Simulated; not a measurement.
# Co3Sn2S2: magnetic states

Aim: for Co3Sn2S2, compare magnetic states; the runs are single point and relaxing cell and atoms.

Computed with an electronic-structure code (DFT PBE+U, scalar-relativistic, plane waves, PAW, unless a step's input says otherwise).

2 further runs of the same task are left out: 2 that didn't finish.

## Step 1: The starting structure

It takes space group R-3m (No. 166, trigonal). The conventional cell has a = 5.357 Å, b = 5.357 Å, c = 13.127 Å, α = 90.00°, β = 90.00°, γ = 120.00°. Co (site symmetry 2/m) is surrounded by 2 S at 2.17 Å. Sn (site symmetry -3m) is surrounded by 6 Co at 2.68 Å and 2 S at 2.85 Å. Sn (site symmetry -3m) has 6 Co at 2.68 Å as nearest neighbours. S (site symmetry 3m) has 3 Co at 2.17 Å and 1 Sn at 2.85 Å as nearest neighbours.

As a file:

```
Co Sn S
1.0
     2.67869    1.54655    4.37580
    -2.67869    1.54655    4.37580
     0.00000   -3.09309    4.37580
Co Sn S
3 2 2
Direct
  0.00000 0.00000 0.50000
  0.50000 0.00000 0.00000
  0.00000 0.50000 0.00000
  0.50000 0.50000 0.50000
  0.00000 0.00000 0.00000
  0.28300 0.28300 0.28300
  0.71700 0.71700 0.71700
```

The structure rests on an entry of the Crystallography Open Database; cell or positions may have been set otherwise for this series.

## Step 2: Single point: Co3Sn2S2, moments +++

File input.yaml:

```yaml
crystal:
  lattice:
    - [2.678695, 1.5465452793, 4.3758]
    - [-2.678695, 1.5465452793, 4.3758]
    - [0.0, -3.0930905587, 4.3758]
  atoms:
    - { symbol: Co, position: [0.0, 0.0, 0.5], spin: 0.5 }
    - { symbol: Co, position: [0.5, 0.0, 0.0], spin: 0.5 }
    - { symbol: Co, position: [0.0, 0.5, 0.0], spin: 0.5 }
    - { symbol: Sn, position: [0.5, 0.5, 0.5] }
    - { symbol: Sn, position: [0.0, 0.0, 0.0] }
    - { symbol: S, position: [0.283, 0.283, 0.283] }
    - { symbol: S, position: [0.717, 0.717, 0.717] }
magnetization:
  spin_polarized: true
scf:
  occupations: { method: gaussian, width: 0.03 }
output:
  forces: true
  stress: true
  populations: true
  dos: { de: 0.01, method: tetrahedron }
  write_density: true
  write_potential: true
  elf: true
  volumetric_format: npy
hamiltonian:
  hubbard: { sites: [{ species: Co, l: d, u_eff: 4.0 }] }
  xc: pbe
kpoints:
  mp_grid: { grid: [12, 12, 12] }
```

The run is started by

```bash
dft run input.yaml --threads 4 --pin off --max-ram 8192MiB --backend cpu --events-out ev --progress --plain --runs-dir out
```

The log of the run:

```text
Warning: RAYON_NUM_THREADS=4 ignored (pool sized by the plan → 4); use --threads N
Co: projections on atomic orbitals take those of the free atom [Ne] 3s2 3p6 3d7 4s2, of charge +0.00 (hamiltonian.pseudopotentials.projection_atoms); the dataset's partial waves leave at most 1.4e-6 of an orbital's norm unspanned inside its sphere
Sn: projections on atomic orbitals take those of the free atom [Kr] 4d10 5s2 5p2, of charge +0.00 (hamiltonian.pseudopotentials.projection_atoms); the dataset's partial waves leave at most 5.0e-6 of an orbital's norm unspanned inside its sphere
S: projections on atomic orbitals take those of the free atom [Ne] 3s2 3p4, of charge +0.00 (hamiltonian.pseudopotentials.projection_atoms); the dataset's partial waves leave at most 1.6e-7 of an orbital's norm unspanned inside its sphere
Engine: dft, aarch64-unknown-linux-gnu
Pseudopotentials: kind: paw
Pseudopotential: Co, paw, valence charge 17, recommended cutoff 420 eV (normal), Co.paw
Pseudopotential: Sn, paw, valence charge 14, recommended cutoff 420 eV (normal), Sn.paw
Pseudopotential: S, paw, valence charge 6, recommended cutoff 420 eV (normal), S.paw
Functional definition: PBE
  parameter kappa = 0.804
  parameter beta = 0.06672455060314922
  exchange = pbe_x(kappa = kappa, mu = beta*pi^2/3)
  correlation = pbe_c(beta = beta)
Crystal: 7 atoms, lattice volume = 108.766 Å³
Basis set: ecut = 420 eV, 2109 PW (Γ), exchange–correlation on 72×72×72 points (8 copies of the dense FFT grid, shifted against one another)
Bands: 56, of which v1, the nominal top of the filled ones, is band 46 counted from 1 (45 counted from 0)
Symmetry: 12 space group operations
Space group: R-3m (ITA 166), of the structure as read, at distance tolerance 4.8e-5 Å
Magnetic group: BNS 166.97 (UNI 1327), of the structure as read, at distance tolerance 4.8e-5 Å
k-points: 189 of 1728
Non-local potential: Co, projectors of the file, l = 0: 3, l = 1: 2, l = 2: 3, l = 3: 1
Non-local potential: Sn, projectors of the file, l = 0: 2, l = 1: 2, l = 2: 2, l = 3: 2
Non-local potential: S, projectors of the file, l = 0: 2, l = 1: 2, l = 2: 2
PAW form: soft (Blöchl's): semilocal exchange-correlation on the pseudo side does not see the compensation charge
PAW one-centre angular grid: Co, 590 points (default); XC on 64 Gauss nodes
PAW one-centre angular grid: Sn, 590 points (default); XC on 64 Gauss nodes
PAW one-centre angular grid: S, 110 points (default); XC on 64 Gauss nodes
Initial density: superposition of atomic densities (chi_scale 0.1, normalization cell, long waves kept (reshape's long-wave potential 0.01 eV rms))
Starting moments: Σ|m| = 1.5 μB on 3 of 7 sites
Initial wavefunctions: pseudopotential atomic-orbital guess
Functional: x = pbe(κ = 0.804, μ = 0.2195149727645171), c = pbe(β = 0.06672455060314922)
SCF iter   1: F=—  HF=-29237.412836 eV  |F-HF|=—  |Δ(HF+E_count)|=         —  Δρ=1.83e-1 (↑1.38e-1 ↓1.83e-1)  dr2=1.14e2  dr2_m=5.42e-1  M=0.509 μB ∫|m|=0.590 μB  β_m=0.30  ethr=3.10e-3  ⟨swp⟩=6.3  Hψ=80577  notcnv=0
preconditioner: auto → Kerker (q_TF=auto, 2.648 Å⁻¹)  [metal: Δε(μ)=0.003 eV  Ē_g=13.110 eV  σ=0.030 eV  W_gap=0.06  n_scr=26 (ndim 8)  ℏωp=29.1 eV  f_vac=0.000  D(μ)=4.46/eV (n_scr^D=26)]
spin=Collinear: Kerker preconditioning applied to the charge; magnetization (m = ρ↑ − ρ↓) channel mixes plain (no charge-response kernel on spin).
SCF iter   2: F=—  HF=-29227.468600 eV  |F-HF|=—  |Δ(HF+E_count)|=    9.94e0  Δρ=5.71e-2 (↑5.23e-2 ↓5.71e-2)  dr2=7.46e0  dr2_m=3.92e-2  M=0.966 μB ∫|m|=1.238 μB  β_m=1.00  ethr=3.10e-3  ⟨swp⟩=3.6  Hψ=52216  notcnv=0  defer=1042
SCF iter   3: F=—  HF=-29226.178701 eV  |F-HF|=—  |Δ(HF+E_count)|=    1.29e0  Δρ=2.51e-2 (↑2.42e-2 ↓2.51e-2)  dr2=6.71e0  dr2_m=1.71e-3  M=0.873 μB ∫|m|=1.218 μB  β_m=0.30  ethr=3.10e-3  ⟨swp⟩=2.1  Hψ=39110  notcnv=0  defer=1112
SCF iter   4: F=—  HF=-29225.024546 eV  |F-HF|=—  |Δ(HF+E_count)|=    1.15e0  Δρ=3.31e-2 (↑2.41e-2 ↓3.31e-2)  dr2=3.05e0  dr2_m=2.77e-2  M=1.000 μB ∫|m|=1.489 μB  β_m=1.00  ethr=3.10e-3  ⟨swp⟩=3.1  Hψ=46339  notcnv=0  defer=1016
SCF iter   5: F=—  HF=-29224.890666 eV  |F-HF|=—  |Δ(HF+E_count)|=   1.34e-1  Δρ=1.11e-2 (↑8.25e-3 ↓1.11e-2)  dr2=3.39e-1  dr2_m=3.80e-3  M=1.000 μB ∫|m|=1.571 μB  β_m=1.00  ethr=3.10e-3  ⟨swp⟩=2.0  Hψ=27097  notcnv=0  defer=1119
SCF iter   6: F=—  HF=-29224.873897 eV  |F-HF|=—  |Δ(HF+E_count)|=   1.68e-2  Δρ=7.72e-3 (↑7.72e-3 ↓5.69e-3)  dr2=9.58e-2  dr2_m=1.65e-3  M=1.000 μB ∫|m|=1.630 μB  β_m=0.30  ethr=3.72e-4  ⟨swp⟩=2.0  Hψ=40098  notcnv=0  defer=1120
Mixer restart at iter 6: flushing history
spin-set hold released at iteration 6 (site moments contracting): the magnetisation degrees of freedom join the quasi-Newton model from the next iteration; the mixer history was flushed
SCF iter   7: F=—  HF=-29224.962948 eV  |F-HF|=—  |Δ(HF+E_count)|=   8.91e-2  Δρ=4.59e-3 (↑4.59e-3 ↓2.48e-3)  dr2=1.94e-2  dr2_m=3.34e-3  M=1.000 μB ∫|m|=1.681 μB  β_m=0.63  ethr=1.05e-4  ⟨swp⟩=2.3  Hψ=31868  notcnv=0  defer=1113
SCF iter   8: F=—  HF=-29225.128736 eV  |F-HF|=—  |Δ(HF+E_count)|=   1.66e-1  Δρ=1.18e-2 (↑1.18e-2 ↓7.50e-3)  dr2=2.61e-1  dr2_m=6.00e-3  M=1.008 μB ∫|m|=1.836 μB  β_m=0.54  ethr=2.13e-5  ⟨swp⟩=2.1  Hψ=40749  notcnv=0  defer=1109
SCF iter   9: F=—  HF=-29225.121543 eV  |F-HF|=—  |Δ(HF+E_count)|=   7.19e-3  Δρ=5.37e-3 (↑1.55e-3 ↓5.37e-3)  dr2=2.53e-2  dr2_m=5.06e-3  M=1.000 μB ∫|m|=1.956 μB  β_m=0.77  ethr=2.13e-5  ⟨swp⟩=2.5  Hψ=44775  notcnv=0  defer=1095
[... 14 lines left out ...]
SCF 1 converged in 22 iterations: F = -29225.132195 eV  dr2 = 1.57e-8
Symmetry: 4 space group operations
k-points: 476 of 1728
Initial density: read from a saved state, or passed on in memory by an earlier SCF of this step, an earlier step, the calling program or the single point that the run made first
Starting moments: Σ|m| = 1.5 μB on 3 of 7 sites; this step starts from the density that it was given
Initial wavefunctions: those read from a saved state, or passed on in memory by an earlier step or the calling program
[... 2 lines left out ...]
preconditioner: auto → Kerker (q_TF=auto, 2.648 Å⁻¹)  [metal: Δε(μ)=0.005 eV  Ē_g=12.989 eV  σ=0.030 eV  W_gap=0.09  n_scr=26 (ndim 8)  ℏωp=29.1 eV  f_vac=0.000  D(μ)=1.55/eV (n_scr^D=8)]
spin=Collinear: Kerker preconditioning applied to the charge; magnetization (m = ρ↑ − ρ↓) channel mixes plain (no charge-response kernel on spin).
[... 2 lines left out ...]
SCF 2 converged in 3 iterations: F = -29225.132195 eV  dr2 = 2.87e-8
[... 2 lines left out ...]
spin=Collinear: Kerker preconditioning applied to the charge; magnetization (m = ρ↑ − ρ↓) channel mixes plain (no charge-response kernel on spin).
SCF iter   2: F=—  HF=-29226.175965 eV  |F-HF|=—  |Δ(HF+E_count)|=    1.04e0  Δρ=5.67e-2 (↑5.67e-2 ↓5.11e-2)  dr2=9.99e0  dr2_m=1.67e-2  M=2.020 μB ∫|m|=3.605 μB  ethr=1.10e-6  ⟨swp⟩=1.0  Hψ=114374  notcnv=0
SCF iter   3: F=—  HF=-29225.116012 eV  |F-HF|=—  |Δ(HF+E_count)|=    1.06e0  Δρ=5.24e-3 (↑2.90e-3 ↓5.24e-3)  dr2=2.67e-2  dr2_m=1.11e-2  M=2.167 μB ∫|m|=3.510 μB  ethr=1.61e-6  ⟨swp⟩=1.0  Hψ=79416  notcnv=0
SCF iter   4: F=—  HF=-29225.129977 eV  |F-HF|=—  |Δ(HF+E_count)|=   1.40e-2  Δρ=1.83e-4 (↑1.83e-4 ↓1.61e-4)  dr2=4.95e-5  dr2_m=1.51e-5  M=2.020 μB ∫|m|=3.327 μB  ethr=1.41e-6  ⟨swp⟩=1.0  Hψ=67409  notcnv=0
an SCF towards Hund's moment on open shells that bore less, with the run's symmetry operations kept, reached no lower state that the run goes on to. This is no proof of a minimum
iter 1 solved again at ethr=1.60e-11 eV; its pass at ethr=1.10e-6 eV (dr2=1.46e-8 eV) is discarded
SCF iter   1: F=—  HF=-29225.132195 eV  |F-HF|=—  |Δ(HF+E_count)|=         —  Δρ=2.37e-6 (↑2.37e-6 ↓2.13e-6)  dr2=1.57e-8  dr2_m=1.75e-9  M=1.024 μB ∫|m|=2.238 μB  ethr=1.60e-11  ⟨swp⟩=1.0  Hψ=215450  notcnv=0
spin=Collinear: Kerker preconditioning applied to the charge; magnetization (m = ρ↑ − ρ↓) channel mixes plain (no charge-response kernel on spin).
SCF iter   2: F=—  HF=-29229.696028 eV  |F-HF|=—  |Δ(HF+E_count)|=    4.56e0  Δρ=1.70e-1 (↑5.78e-2 ↓1.70e-1)  dr2=4.94e1  dr2_m=3.40e0  M=1.443 μB ∫|m|=2.667 μB  ethr=1.10e-6  ⟨swp⟩=1.1  Hψ=132483  notcnv=0
SCF iter   3: F=—  HF=-29225.209567 eV  |F-HF|=—  |Δ(HF+E_count)|=    4.49e0  Δρ=2.09e-2 (↑1.12e-2 ↓2.09e-2)  dr2=9.79e-1  dr2_m=2.60e-2  M=2.030 μB ∫|m|=3.376 μB  ethr=1.55e-5  ⟨swp⟩=1.0  Hψ=77042  notcnv=0
SCF iter   4: F=—  HF=-29225.129000 eV  |F-HF|=—  |Δ(HF+E_count)|=   8.06e-2  Δρ=4.30e-3 (↑3.51e-3 ↓4.30e-3)  dr2=6.46e-2  dr2_m=4.24e-4  M=1.533 μB ∫|m|=2.867 μB  ethr=1.94e-6  ⟨swp⟩=1.0  Hψ=72459  notcnv=0
SCF iter   5: F=—  HF=-29225.129076 eV  |F-HF|=—  |Δ(HF+E_count)|=   7.57e-5  Δρ=7.56e-4 (↑3.97e-4 ↓7.56e-4)  dr2=6.55e-4  dr2_m=2.63e-4  M=1.780 μB ∫|m|=3.086 μB  ethr=1.10e-6  ⟨swp⟩=1.0  Hψ=63953  notcnv=0
SCF iter   6: F=—  HF=-29225.130282 eV  |F-HF|=—  |Δ(HF+E_count)|=   1.21e-3  Δρ=1.26e-4 (↑1.26e-4 ↓3.56e-5)  dr2=1.28e-5  dr2_m=3.06e-6  M=1.872 μB ∫|m|=3.196 μB  ethr=1.10e-6  ⟨swp⟩=1.0  Hψ=48900  notcnv=0
an SCF towards Hund's moment on open shells that bore less, with the run's symmetry operations kept, reached no lower state that the run goes on to. This is no proof of a minimum
SCF converged after 22 iterations
Magnetization: 1.0235 μB (46.0118 up, 44.9882 down)
Absolute magnetization: 2.2349 μB (∫|ρ↑−ρ↓|, with the PAW one-centre terms)
Spin contamination: 0.2444 ħ² per cell (⟨S²⟩ above its minimum at these occupations)
Per-site moments (μB) at R_I (Å): [(0.5330277798228714, 0.8965592607982574), (0.5330277798228709, 0.8965592607982574), (0.5330277798228708, 0.8965592607982574), (-0.05885814082520327, 1.1049616875022967), (-0.04797887084859862, 1.105215885747759), (-0.058994526488276064, 0.8965592607982574), (-0.05899452648827606, 0.8965592607982575)]
Free energy (F): -29225.132195 eV
Harris-Foulkes:  -29225.132195 eV  (|F-HF|=9.72e-9)
Internal energy: -29225.131498 eV  (E = F + TS)
E sigma→0 (E₀):  -29225.131847 eV
Entropy (-TS):   -0.000697 eV (-0.100 meV/atom)
Fermi energy:    13.652769 eV
--- Per-component energies (eV) ---
  E_band       = -968.574403
  E_kinetic    = 1961.819218
  E_local      = -13436.520304  (includes V_loc(G=0)·N_el)
  E_nonlocal   = 1380.516574
  E_hartree    = 6182.530550
  E_xc         = -1437.271065
  E_vxc        = -984.557718  (∫ρ·V_xc dr)
  E_hubbard    = 7.651663  (on-site DFT+U / exact-exchange correction)
  E_vhub       = -33.136870  (the Hubbard potential's part of the band-sum identity)
  E_paw        = -14039.611733  (= ΣΔE_a)
  E_vpaw       = -2221.742852  (= ΣTr[D̂ρ^β])
  E_aug_tail   = 0.000315  (compensation charges beyond the density's cutoff)
  E_ewald      = -9844.246716
  E_smearing   = -0.000697  (= −TS)
  E_closure    = -0.000000  (closes the sum)
  Σ components = -29225.132195   (vs F -29225.132195, Δ=0.00e0)
--- Forces (eV/Å), atoms counted from 1 ---
  atom   1  Co    -0.00000000     0.00000000     0.00000000
  atom   2  Co     0.00000000     0.00000000    -0.00000000
  atom   3  Co    -0.00000000    -0.00000000     0.00000000
  atom   4  Sn    -0.00000000     0.00000000     0.00000000
  atom   5  Sn     0.00000000     0.00000000     0.00000000
  atom   6  S     -0.00000000     0.00000000    -0.18608008
  atom   7  S      0.00000000    -0.00000000     0.18608008
  max |Σ_I F_I| component: 9.25e-18 eV/Å
--- Stress (GPa, compression-positive) ---
        2.310647       0.000000      -0.000000
        0.000000       2.310647       0.000000
       -0.000000       0.000000       0.867141
  P = ⅓ Tr σ = 1.8295 GPa (18.295 kbar)
--- Band table (eV; the first three rows and the last of 378) ---
  k-point 0 ↑: bands = ["-80.3214", "-80.3105", "-80.3105", "-44.1049", "-44.0429", "-44.0429", "-43.5229", "-43.5229", "-43.4806", "-43.4293", "-43.3753", "-43.3753", "-7.8358", "-7.8358", "-7.7401", "-7.7401", "-7.7353", "-7.6864", "-7.6403", "-7.6403", "-7.5476", "-7.5476", "-1.0475", "0.8632", "5.5393", "7.0664", "7.6585", "7.8062", "7.8062", "9.2323", "10.1528", "10.1528", "10.2160", "10.2160", "11.0803", "11.0803", "11.0851", "11.4853", "11.5345", "11.5345", "11.7941", "12.0607", "12.0607", "12.3160", "12.3160", "12.5148", "13.5406", "13.5406", "13.7481", "14.5608", "17.4703", "17.4703", "17.9305", "17.9305", "18.3053", "22.6573"]
  k-point 1 ↑: bands = ["-80.3212", "-80.3106", "-80.3105", "-44.1039", "-44.0438", "-44.0429", "-43.5229", "-43.5223", "-43.4812", "-43.4286", "-43.3762", "-43.3754", "-7.8356", "-7.8355", "-7.7394", "-7.7391", "-7.7345", "-7.6865", "-7.6408", "-7.6407", "-7.5476", "-7.5472", "-1.0156", "0.8330", "5.5287", "7.0073", "7.6625", "7.7977", "7.8201", "9.2236", "10.0367", "10.1818", "10.2322", "10.2499", "10.9688", "11.1214", "11.1311", "11.3738", "11.4147", "11.5372", "11.8080", "12.0616", "12.0884", "12.3356", "12.3840", "12.6109", "13.5931", "13.5994", "13.9442", "14.6310", "17.2920", "17.3348", "17.9566", "18.1743", "18.4160", "22.4677"]
  k-point 2 ↑: bands = ["-80.3206", "-80.3110", "-80.3104", "-44.1011", "-44.0464", "-44.0428", "-43.5227", "-43.5203", "-43.4831", "-43.4265", "-43.3790", "-43.3757", "-7.8350", "-7.8345", "-7.7376", "-7.7364", "-7.7324", "-7.6868", "-7.6422", "-7.6417", "-7.5474", "-7.5459", "-0.9216", "0.7435", "5.5006", "6.7978", "7.6608", "7.8632", "7.8889", "9.1859", "9.7904", "10.2090", "10.2851", "10.2943", "10.7345", "11.1186", "11.1939", "11.2145", "11.2189", "11.6241", "11.8189", "12.0487", "12.1359", "12.3144", "12.5309", "12.8662", "13.6168", "13.7552", "14.5163", "14.8517", "16.9113", "17.1363", "17.9211", "18.6705", "18.8215", "21.9684"]
  k-point 188 ↓: bands = ["-79.6598", "-79.6480", "-79.6480", "-43.4721", "-43.4183", "-43.4183", "-42.8403", "-42.8403", "-42.8145", "-42.7936", "-42.7447", "-42.7447", "-7.8437", "-7.8437", "-7.7467", "-7.7387", "-7.7387", "-7.7001", "-7.6652", "-7.6652", "-7.5767", "-7.5767", "-0.2897", "0.0339", "4.7616", "6.3193", "8.4380", "8.4380", "8.7339", "8.8674", "8.8674", "9.8113", "10.2033", "10.3685", "10.3685", "12.0831", "12.1234", "12.1234", "12.1398", "12.3999", "12.3999", "12.5257", "12.5257", "13.6493", "13.6493", "14.9815", "15.1004", "15.1004", "15.5005", "16.6130", "17.6175", "17.6175", "18.3627", "20.2893", "20.2930", "20.2930"]
Occupation matrices written to <dir>
--- Löwdin populations: 7 sites ---
  site symbol       q [e]    m [muB]
     0     Co     16.6481     0.5367
     1     Co     16.6481     0.5367
     2     Co     16.6481     0.5367
     3     Sn     14.0050    -0.1765
     4     Sn     13.9404    -0.1525
     5      S      6.2056    -0.0879
     6      S      6.2056    -0.0879
  spilling = 0.007680 (of n_electrons = 91.000000)
```

Wall time 22 min (4 threads of Arm Neoverse N1, shared host); peak memory 6.1 GiB.

Per atom:

```
atom  moment in the atom's sphere (μB)  Löwdin electrons
 Co1                              0.53             16.65
 Co2                              0.53             16.65
 Co3                              0.53             16.65
 Sn4                             -0.06             14.01
 Sn5                             -0.05             13.94
  S6                             -0.06              6.21
  S7                             -0.06              6.21
```

The Löwdin counts miss 0.70 of the 91 electrons, which the atomic orbitals do not span, so they are no charges.

States per cell in windows of 1 eV, from dos.tsv and pdos.tsv (zero at the Fermi level):

| from | to | total |
| --- | --- | --- |
| -8 | -7 | 1.35 |
| -7 | -6 | 1.51 |
| -6 | -5 | 3.28 |
| -5 | -4 | 4.41 |
| -4 | -3 | 7.00 |
| -3 | -2 | 6.91 |
| -2 | -1 | 11.69 |
| -1 | 0 | 4.30 |
| 0 | 1 | 1.89 |
| 1 | 2 | 3.63 |
| 2 | 3 | 3.66 |
| 3 | 4 | 3.35 |
| 4 | 5 | 2.61 |
| 5 | 6 | 1.58 |

Below -8 eV lie 51 or so more states.

Axes a, b and c in the maps are those of this run's conventional cell (a, b, c = 5.357, 5.357, 13.127 Å).

Density in a lattice plane of the grid's cell (edges 5.36 and 13.13 Å, at 0.000 of the third edge), which holds Co and Sn and S.

Values in e/Å³, 12 rows by 6 columns:
```
 0.45  0.26  0.15  0.12  0.15  0.26
 0.24  0.66  0.66  0.24  0.66  0.66
 0.89  0.63  0.15  0.12  0.15  0.63
 1.19  0.35  0.08  0.13  0.08  0.35
 0.38  0.15  0.15  0.36  0.15  0.15
16.58  0.91  0.75 51.94  0.75  0.91
 0.38  0.15  0.15  0.36  0.15  0.15
 1.19  0.35  0.08  0.13  0.08  0.35
 0.89  0.63  0.15  0.12  0.15  0.63
 0.24  0.66  0.66  0.24  0.66  0.66
 0.45  0.26  0.15  0.12  0.15  0.26
16.61  0.85  0.08  0.08  0.08  0.85
```
Columns run along the first of these edges and rows up along the second, over one cell in 6 and 12 even steps from the bottom left corner. Atoms in the plane (fractional): Co at (0.50, 0.50), Sn at (1.00, 0.50), Sn at (0.00, 0.00), S at (1.00, 0.28), S at (1.00, 0.72).

ELF in the same plane.

Values, 12 rows by 6 columns:
```
0.34 0.35 0.19 0.16 0.19 0.35
0.21 0.16 0.17 0.41 0.17 0.16
0.34 0.73 0.19 0.26 0.19 0.73
0.91 0.70 0.07 0.16 0.07 0.70
0.22 0.19 0.19 0.20 0.19 0.19
0.00 0.30 0.18 0.98 0.18 0.30
0.22 0.19 0.19 0.20 0.19 0.19
0.91 0.70 0.07 0.16 0.07 0.70
0.34 0.73 0.19 0.26 0.19 0.73
0.21 0.16 0.17 0.41 0.17 0.16
0.34 0.35 0.19 0.16 0.19 0.35
0.00 0.29 0.08 0.05 0.08 0.29
```
Columns run along the first of these edges and rows up along the second, over one cell in 6 and 12 even steps from the bottom left corner. Atoms in the plane (fractional): Co at (0.50, 0.50), Sn at (1.00, 0.50), Sn at (0.00, 0.00), S at (1.00, 0.28), S at (1.00, 0.72).

Both are smooth fields of the valence electrons: close to the nuclei they are not physical.

Spin density (up less down) in a lattice plane of the grid's cell (edges 5.36 and 13.13 Å, at 0.000 of the third edge), which holds Co and Sn and S.

Ten even steps from '0' (-0.02 e/Å³) to '9' (2.10 e/Å³):
```
0000000000
0000000000
0000000000
0000000000
0000000000
0000000000
0000000000
0000000000
0000000000
0000090000
0000000000
0000000000
0000000000
0000000000
0000000000
0000000000
0000000000
0000000000
0000000000
0000000000
```
Columns run along the first of these edges and rows up along the second, over one cell in 10 and 20 even steps from the bottom left corner. Atoms in the plane (fractional): Co at (0.50, 0.50), Sn at (1.00, 0.50), Sn at (0.00, 0.00), S at (1.00, 0.28), S at (1.00, 0.72).

Outside the cores ELF peaks at 0.92 in the shell around S, 0.9 Å from S; 0.87 beside S, off the lines to its neighbours, 0.8 Å from S; 0.87 on the S–Co line, 0.8 Å from S.

## Step 3: Single point: no spin

File input.yaml:

```yaml
crystal:
  lattice:
    - [2.678695, 1.5465452793, 4.3758]
    - [-2.678695, 1.5465452793, 4.3758]
    - [0.0, -3.0930905587, 4.3758]
  atoms:
    - { symbol: Co, position: [0.0, 0.0, 0.5] }
    - { symbol: Co, position: [0.5, 0.0, 0.0] }
    - { symbol: Co, position: [0.0, 0.5, 0.0] }
    - { symbol: Sn, position: [0.5, 0.5, 0.5] }
    - { symbol: Sn, position: [0.0, 0.0, 0.0] }
    - { symbol: S, position: [0.283, 0.283, 0.283] }
    - { symbol: S, position: [0.717, 0.717, 0.717] }
scf:
  occupations: { method: gaussian, width: 0.03 }
output:
  forces: true
  stress: true
hamiltonian:
  hubbard: { sites: [{ species: Co, l: d, u_eff: 4.0 }] }
  xc: pbe
kpoints:
  mp_grid: { grid: [12, 12, 12] }
```

The run is started by

```bash
dft run input.yaml --threads 4 --pin off --max-ram 8192MiB --backend cpu --events-out ev --progress --plain --runs-dir out
```

The log of the run, cut to the lines that bear on the results:

```text
[...]
SCF converged after 12 iterations
Free energy (F): -29224.851622 eV
[...]
E sigma→0 (E₀):  -29224.850644 eV
Entropy (-TS):   -0.001955 eV (-0.279 meV/atom)
Fermi energy:    13.891609 eV
[...]
--- Forces (eV/Å), atoms counted from 1 ---
  atom   1  Co    -0.00000000    -0.00000000     0.00000000
  atom   2  Co    -0.00000000     0.00000000     0.00000000
  atom   3  Co     0.00000000    -0.00000000     0.00000000
  atom   4  Sn    -0.00000000     0.00000000    -0.00000000
  atom   5  Sn     0.00000000     0.00000000     0.00000000
  atom   6  S     -0.00000000     0.00000000    -0.26158290
  atom   7  S      0.00000000    -0.00000000     0.26158290
[...]
--- Stress (GPa, compression-positive) ---
        0.960041       0.000000      -0.000000
        0.000000       0.960041       0.000000
       -0.000000       0.000000      -0.432989
  P = ⅓ Tr σ = 0.4957 GPa (4.957 kbar)
Occupation matrices written to <dir>
```

It took 54 s on 4 threads of Arm Neoverse N1, shared host; peak memory 1.7 GiB.

(Continued in part 2 of 2.)
